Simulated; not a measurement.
# AgCl: a listed cell, distorted in several ways

How do energy, forces, pressure and gap of AgCl change under moves of single atoms, swapped elements, other functionals? Each case is one self-consistent run.

Program: an electronic-structure code. Level of theory: DFT PBE, scalar-relativistic, plane waves, PAW. These are calculated values, not measurements.

### Step 1. The starting structure

The structure is cubic, space group Pm-3m (No. 221). Conventional cell: a = 3.434 Å, b = 3.434 Å, c = 3.434 Å, α = 90.00°, β = 90.00°, γ = 90.00°. Ag (site symmetry m-3m) has 8 Cl at 2.97 Å as nearest neighbours. Cl (site symmetry m-3m) has 8 Ag at 2.97 Å as nearest neighbours.

Structure file:

```xyz
2
Lattice="3.4340 0.0000 0.0000 0.0000 3.4340 0.0000 0.0000 0.0000 3.4340" Properties=species:S:1:pos:R:3 pbc="T T T"
Ag    0.0000    0.0000    0.0000
Cl    1.7170    1.7170    1.7170
```

The structure comes from the Materials Project (structure only).

### Step 2. Substitution of an element, cell strained: Ag → Ru, first probe

Against the listed cell: Ru takes all sites of Ag, and lengths are scaled by 1.002 as a first guess of the size; strain xx, yy, zz, yz, xz, xy = -2.5, -2.5, -2.5, +0.0, +0.0, +0.0 %.

File input.yaml:

```yaml
crystal:
  lattice:
    - [3.3564633078, 0.0, 0.0]
    - [0.0, 3.3564633078, 0.0]
    - [0.0, 0.0, 3.3564633078]
  atoms:
    - { symbol: Ru, position: [0.0, 0.0, 0.0], spin: 1.0 }
    - { symbol: Cl, position: [0.5, 0.5, 0.5] }
basis:
  ecutwfc: 420
kpoints:
  mp_grid: { grid: [6, 6, 6] }
hamiltonian:
  xc: pbe
scf:
  occupations: { method: gaussian, width: 0.1 }
  lower_state_search: "off"
output:
  forces: true
  stress: true
  eigenvalues: true
  populations: true
magnetization:
  spin_polarized: true
```

The program printed, shortened:

```text
Warning: RAYON_NUM_THREADS=1 ignored (pool sized by the plan → 1); use --threads N
[...]
Pseudopotentials: kind: paw
Pseudopotential: Ru, paw, valence charge 16, recommended cutoff 420 eV (normal), Ru.paw
Pseudopotential: Cl, paw, valence charge 7, recommended cutoff 420 eV (normal), Cl.paw
Functional definition: PBE
[...]
Crystal: 2 atoms, lattice volume = 37.813 Å³
Basis set: ecut = 420 eV, 739 PW (Γ), exchange–correlation on 48×48×48 points (8 copies of the dense FFT grid, shifted against one another)
Bands: 16, of which v1, the nominal top of the filled ones, is band 12 counted from 1 (11 counted from 0)
Symmetry: 48 space group operations
Space group: Pm-3m (ITA 221), of the structure as read, at distance tolerance 3.4e-5 Å
Magnetic group: BNS 221.92 (UNI 1594), of the structure as read, at distance tolerance 3.4e-5 Å
k-points: 20 of 216
[...]
Starting moments: Σ|m| = 1 μB on 1 of 2 sites
[...]
SCF iter   1: F=—  HF=-6956.469754 eV  |F-HF|=—  |Δ(HF+E_count)|=         —  Δρ=4.62e-2 (↑4.04e-2 ↓4.62e-2)  dr2=5.17e0  dr2_m=3.12e-2  M=1.075 μB ∫|m|=1.075 μB  β_m=1.00  ethr=3.10e-3  ⟨swp⟩=5.8  Hψ=3241  notcnv=0
[...]
spin-set hold released at iteration 8 (site moments contracting): the magnetisation degrees of freedom join the quasi-Newton model from the next iteration; the mixer history was flushed
[...]
SCF iter  16: F=-6955.908253 eV  HF=-6955.908253 eV  |F-HF|=8.53e-10  |Δ(HF+E_count)|=   2.81e-7  Δρ=2.63e-6 (↑2.63e-6 ↓1.83e-6)  dr2=5.01e-10  dr2_m=1.69e-9  M=3.009 μB ∫|m|=3.013 μB  ethr=2.33e-10  ⟨swp⟩=4.6  Hψ=2543  notcnv=0
[...]
SCF converged after 16 iterations
Magnetization: 3.0091 μB (13.0045 up, 9.9955 down)
Absolute magnetization: 3.0129 μB (∫|ρ↑−ρ↓|, with the PAW one-centre terms)
Spin contamination: 0.0108 ħ² per cell (⟨S²⟩ above its minimum at these occupations)
Per-site moments (μB) at R_I (Å): [(2.6093453455319846, 1.1990477777128734), (0.23633204001696528, 1.1990477777128734)]
Free energy (F): -6955.908253 eV
[...]
E sigma→0 (E₀):  -6955.897656 eV
Entropy (-TS):   -0.021194 eV (-10.597 meV/atom)
Fermi energy:    11.792927 eV
[...]
--- Forces (eV/Å), atoms counted from 1 ---
  atom   1  Ru    -0.00000000    -0.00000000    -0.00000000
  atom   2  Cl     0.00000000     0.00000000     0.00000000
[...]
--- Stress (GPa, compression-positive) ---
       -5.795638       0.000000       0.000000
       -0.000000      -5.795638       0.000000
        0.000000       0.000000      -5.795638
  P = ⅓ Tr σ = -5.7956 GPa (-57.956 kbar)
--- Band table (eV; the first three rows and the last of 40) ---
  k-point 0 ↑: bands = ["-61.3728", "-31.4432", "-31.4432", "-31.4432", "-5.4438", "7.8746", "7.8746", "7.8746", "8.5559", "8.5559", "10.1676", "10.1676", "10.1676", "10.9689", "19.8934", "19.8934"]
[...]
--- Löwdin populations: 2 sites ---
  site symbol       q [e]    m [muB]
     0     Ru     15.5882     2.7448
     1     Cl      7.2907     0.2669
  spilling = 0.005266 (of n_electrons = 23.000000)
```

Wall time 2.2 s (1 thread of an x86-64 CPU, shared host); peak memory 0.4 GiB.

Site by site:

```
atom  moment in the atom's sphere (μB)  Löwdin electrons
 Ru1                              2.61             15.59
 Cl2                              0.24              7.29
```

### Step 3. Substitution of an element, cell strained: Ag → Ru

File input.yaml:

```yaml
crystal:
  lattice:
    - [3.3564633078, 0.0, 0.0]
    - [0.0, 3.3564633078, 0.0]
    - [0.0, 0.0, 3.3564633078]
  atoms:
    - { symbol: Ru, position: [0.0, 0.0, 0.0], spin: 2.87 }
    - { symbol: Cl, position: [0.5, 0.5, 0.5], spin: 0.26 }
basis:
  ecutwfc: 420
kpoints:
  mp_grid: { grid: [12, 12, 12] }
hamiltonian:
  xc: pbe
scf:
  occupations: { method: gaussian, width: 0.1 }
output:
  forces: true
  stress: true
  eigenvalues: true
  populations: true
magnetization:
  spin_polarized: true
```

The program printed:

```text
Warning: RAYON_NUM_THREADS=1 ignored (pool sized by the plan → 1); use --threads N
Engine: dft, x86_64-unknown-linux-gnu
Pseudopotentials: kind: paw
Pseudopotential: Ru, paw, valence charge 16, recommended cutoff 420 eV (normal), Ru.paw
Pseudopotential: Cl, paw, valence charge 7, recommended cutoff 420 eV (normal), Cl.paw
Functional definition: PBE
  parameter kappa = 0.804
  parameter beta = 0.06672455060314922
  exchange = pbe_x(kappa = kappa, mu = beta*pi^2/3)
  correlation = pbe_c(beta = beta)
Crystal: 2 atoms, lattice volume = 37.813 Å³
Basis set: ecut = 420 eV, 739 PW (Γ), exchange–correlation on 48×48×48 points (8 copies of the dense FFT grid, shifted against one another)
Bands: 18, of which v1, the nominal top of the filled ones, is band 12 counted from 1 (11 counted from 0)
Symmetry: 48 space group operations
Space group: Pm-3m (ITA 221), of the structure as read, at distance tolerance 3.4e-5 Å
Magnetic group: BNS 221.92 (UNI 1594), of the structure as read, at distance tolerance 3.4e-5 Å
k-points: 84 of 1728
Non-local potential: Ru, projectors of the file, l = 0: 3, l = 1: 2, l = 2: 2, l = 3: 1
Non-local potential: Cl, projectors of the file, l = 0: 2, l = 1: 2, l = 2: 2
PAW form: soft (Blöchl's): semilocal exchange-correlation on the pseudo side does not see the compensation charge
PAW one-centre angular grid: Ru, 590 points (default); XC on 64 Gauss nodes
PAW one-centre angular grid: Cl, 110 points (default); XC on 64 Gauss nodes
Initial density: superposition of atomic densities (chi_scale 0.1, normalization cell, long waves kept (reshape's long-wave potential 0.00 eV rms))
Starting moments: Σ|m| = 3.13 μB on 2 of 2 sites
Initial wavefunctions: pseudopotential atomic-orbital guess
Functional: x = pbe(κ = 0.804, μ = 0.2195149727645171), c = pbe(β = 0.06672455060314922)
SCF iter   1: F=—  HF=-6956.300829 eV  |F-HF|=—  |Δ(HF+E_count)|=         —  Δρ=3.17e-2 (↑2.38e-2 ↓3.17e-2)  dr2=1.75e0  dr2_m=3.25e-2  M=2.658 μB ∫|m|=2.658 μB  β_m=0.30  ethr=3.10e-3  ⟨swp⟩=5.6  Hψ=15339  notcnv=0
Mixer restart at iter 1: flushing history
preconditioner: auto → none  [metal: Δε(μ)=0.002 eV  Ē_g=10.636 eV  σ=0.100 eV  W_gap=0.01  n_scr=6 (ndim 8)  ℏωp=23.4 eV  f_vac=0.000  D(μ)=3.64/eV (n_scr^D=32)  sad-step TF]
SCF iter   2: F=—  HF=-6956.011789 eV  |F-HF|=—  |Δ(HF+E_count)|=   2.89e-1  Δρ=1.93e-2 (↑1.61e-2 ↓1.93e-2)  dr2=6.86e-1  dr2_m=2.23e-2  M=2.816 μB ∫|m|=2.816 μB  β_m=0.53  ethr=3.10e-3  ⟨swp⟩=2.0  Hψ=5161  notcnv=0  defer=228
SCF iter   3: F=—  HF=-6955.841600 eV  |F-HF|=—  |Δ(HF+E_count)|=   1.70e-1  Δρ=9.19e-3 (↑5.61e-3 ↓9.19e-3)  dr2=1.28e-2  dr2_m=1.54e-2  M=3.014 μB ∫|m|=3.014 μB  β_m=0.64  ethr=2.98e-3  ⟨swp⟩=2.2  Hψ=4804  notcnv=0  defer=230
SCF iter   4: F=—  HF=-6955.911479 eV  |F-HF|=—  |Δ(HF+E_count)|=   6.99e-2  Δρ=6.49e-3 (↑2.00e-3 ↓6.49e-3)  dr2=1.36e-2  dr2_m=5.42e-3  M=3.021 μB ∫|m|=3.022 μB  β_m=0.79  ethr=5.55e-5  ⟨swp⟩=2.5  Hψ=6284  notcnv=0  defer=227
SCF iter   5: F=—  HF=-6955.926819 eV  |F-HF|=—  |Δ(HF+E_count)|=   1.53e-2  Δρ=2.65e-3 (↑2.20e-3 ↓2.65e-3)  dr2=8.47e-4  dr2_m=1.64e-3  M=3.021 μB ∫|m|=3.022 μB  β_m=0.89  ethr=5.55e-5  ⟨swp⟩=2.3  Hψ=5439  notcnv=0  defer=247
SCF iter   6: F=—  HF=-6955.926440 eV  |F-HF|=—  |Δ(HF+E_count)|=   3.80e-4  Δρ=2.39e-3 (↑1.15e-3 ↓2.39e-3)  dr2=3.98e-3  dr2_m=7.68e-4  M=3.021 μB ∫|m|=3.024 μB  β_m=0.89  ethr=3.68e-6  ⟨swp⟩=2.0  Hψ=5952  notcnv=0  defer=245
SCF iter   7: F=—  HF=-6955.927919 eV  |F-HF|=—  |Δ(HF+E_count)|=   1.48e-3  Δρ=6.07e-4 (↑3.03e-4 ↓6.07e-4)  dr2=2.10e-4  dr2_m=5.53e-5  M=3.021 μB ∫|m|=3.023 μB  β_m=0.95  ethr=3.68e-6  ⟨swp⟩=2.3  Hψ=5011  notcnv=0  defer=243
SCF iter   8: F=—  HF=-6955.927960 eV  |F-HF|=—  |Δ(HF+E_count)|=   4.09e-5  Δρ=4.39e-5 (↑4.39e-5 ↓2.46e-5)  dr2=7.86e-7  dr2_m=3.17e-7  M=3.021 μB ∫|m|=3.023 μB  β_m=0.97  ethr=9.14e-7  ⟨swp⟩=2.1  Hψ=4191  notcnv=0  defer=243
SCF iter   9: F=—  HF=-6955.927969 eV  |F-HF|=—  |Δ(HF+E_count)|=   8.54e-6  Δρ=8.93e-6 (↑8.93e-6 ↓8.30e-6)  dr2=3.99e-9  dr2_m=2.44e-8  M=3.021 μB ∫|m|=3.023 μB  β_m=0.99  ethr=3.42e-9  ⟨swp⟩=2.0  Hψ=4974  notcnv=0  defer=243
SCF iter  10: F=-6955.927969 eV  HF=-6955.927969 eV  |F-HF|=6.37e-12  |Δ(HF+E_count)|=   9.06e-9  Δρ=6.09e-7 (↑2.43e-7 ↓6.09e-7)  dr2=7.37e-11  dr2_m=4.78e-11  M=3.021 μB ∫|m|=3.023 μB  ethr=1.73e-11  ⟨swp⟩=6.8  Hψ=12704  notcnv=0
SCF 1 converged in 10 iterations: F = -6955.927969 eV  dr2 = 7.37e-11
SCF converged after 10 iterations
Magnetization: 3.0214 μB (13.0107 up, 9.9893 down)
Absolute magnetization: 3.0232 μB (∫|ρ↑−ρ↓|, with the PAW one-centre terms)
Spin contamination: 0.0108 ħ² per cell (⟨S²⟩ above its minimum at these occupations)
Per-site moments (μB) at R_I (Å): [(2.6140074735640106, 1.1990477777128734), (0.2398202802663469, 1.1990477777128734)]
Free energy (F): -6955.927969 eV
Harris-Foulkes:  -6955.927969 eV  (|F-HF|=6.37e-12)
Internal energy: -6955.913769 eV  (E = F + TS)
E sigma→0 (E₀):  -6955.920869 eV
Entropy (-TS):   -0.014199 eV (-7.100 meV/atom)
Fermi energy:    11.807240 eV
--- Per-component energies (eV) ---
  E_band       = -200.935260
  E_kinetic    = 673.584115
  E_local      = -2026.181867  (includes V_loc(G=0)·N_el)
  E_nonlocal   = 379.913286
  E_hartree    = 675.268494
  E_xc         = -293.616319
  E_vxc        = -355.701587  (∫ρ·V_xc dr)
  E_paw        = -4123.271199  (= ΣΔE_a)
  E_vpaw       = -223.085770  (= ΣTr[D̂ρ^β])
  E_aug_tail   = -0.000089  (compensation charges beyond the density's cutoff)
  E_ewald      = -2241.610192
  E_smearing   = -0.014199  (= −TS)
  E_closure    = -0.000000  (closes the sum)
  Σ components = -6955.927969   (vs F -6955.927969, Δ=0.00e0)
--- Forces (eV/Å), atoms counted from 1 ---
  atom   1  Ru    -0.00000000     0.00000000     0.00000000
  atom   2  Cl     0.00000000     0.00000000     0.00000000
  max |Σ_I F_I| component: 9.14e-30 eV/Å
--- Stress (GPa, compression-positive) ---
       -6.172821       0.000000       0.000000
        0.000000      -6.172821       0.000000
        0.000000       0.000000      -6.172821
  P = ⅓ Tr σ = -6.1728 GPa (-61.728 kbar)
--- Band table (eV; the first three rows and the last of 168) ---
  k-point 0 ↑: bands = ["-61.3838", "-31.4531", "-31.4531", "-31.4531", "-5.4469", "7.8729", "7.8729", "7.8729", "8.5292", "8.5292", "10.1756", "10.1756", "10.1756", "10.9601", "19.8857", "19.8857", "24.8239", "24.8239"]
  k-point 1 ↑: bands = ["-61.3836", "-31.4565", "-31.4528", "-31.4528", "-5.4131", "7.3437", "7.8138", "7.8138", "8.5521", "8.8063", "10.1838", "10.2577", "10.2577", "11.3124", "19.7915", "19.9587", "23.9080", "23.9080"]
  k-point 2 ↑: bands = ["-61.3831", "-31.4657", "-31.4521", "-31.4521", "-5.3183", "6.4588", "7.6671", "7.6671", "8.6158", "9.2211", "10.2065", "10.4719", "10.4719", "12.0750", "19.5368", "20.0022", "22.6706", "22.6706"]
  k-point 83 ↓: bands = ["-59.4859", "-29.4860", "-29.4860", "-29.4860", "-3.8638", "5.6710", "5.6710", "5.6710", "12.8520", "12.8520", "13.4532", "13.4532", "13.4532", "15.1536", "15.1536", "15.1536", "20.0441", "28.1813"]
--- Löwdin populations: 2 sites ---
  site symbol       q [e]    m [muB]
     0     Ru     15.5924     2.7495
     1     Cl      7.2881     0.2727
  spilling = 0.005196 (of n_electrons = 23.000000)
```

Run time: 6.1 s. Hardware: 1 thread of an x86-64 CPU, shared host; peak memory 0.49 GiB.

Site by site:

```
atom  moment in the atom's sphere (μB)  Löwdin electrons
 Ru1                              2.61             15.59
 Cl2                              0.24              7.29
```

(Continued in part 2 of 2.)
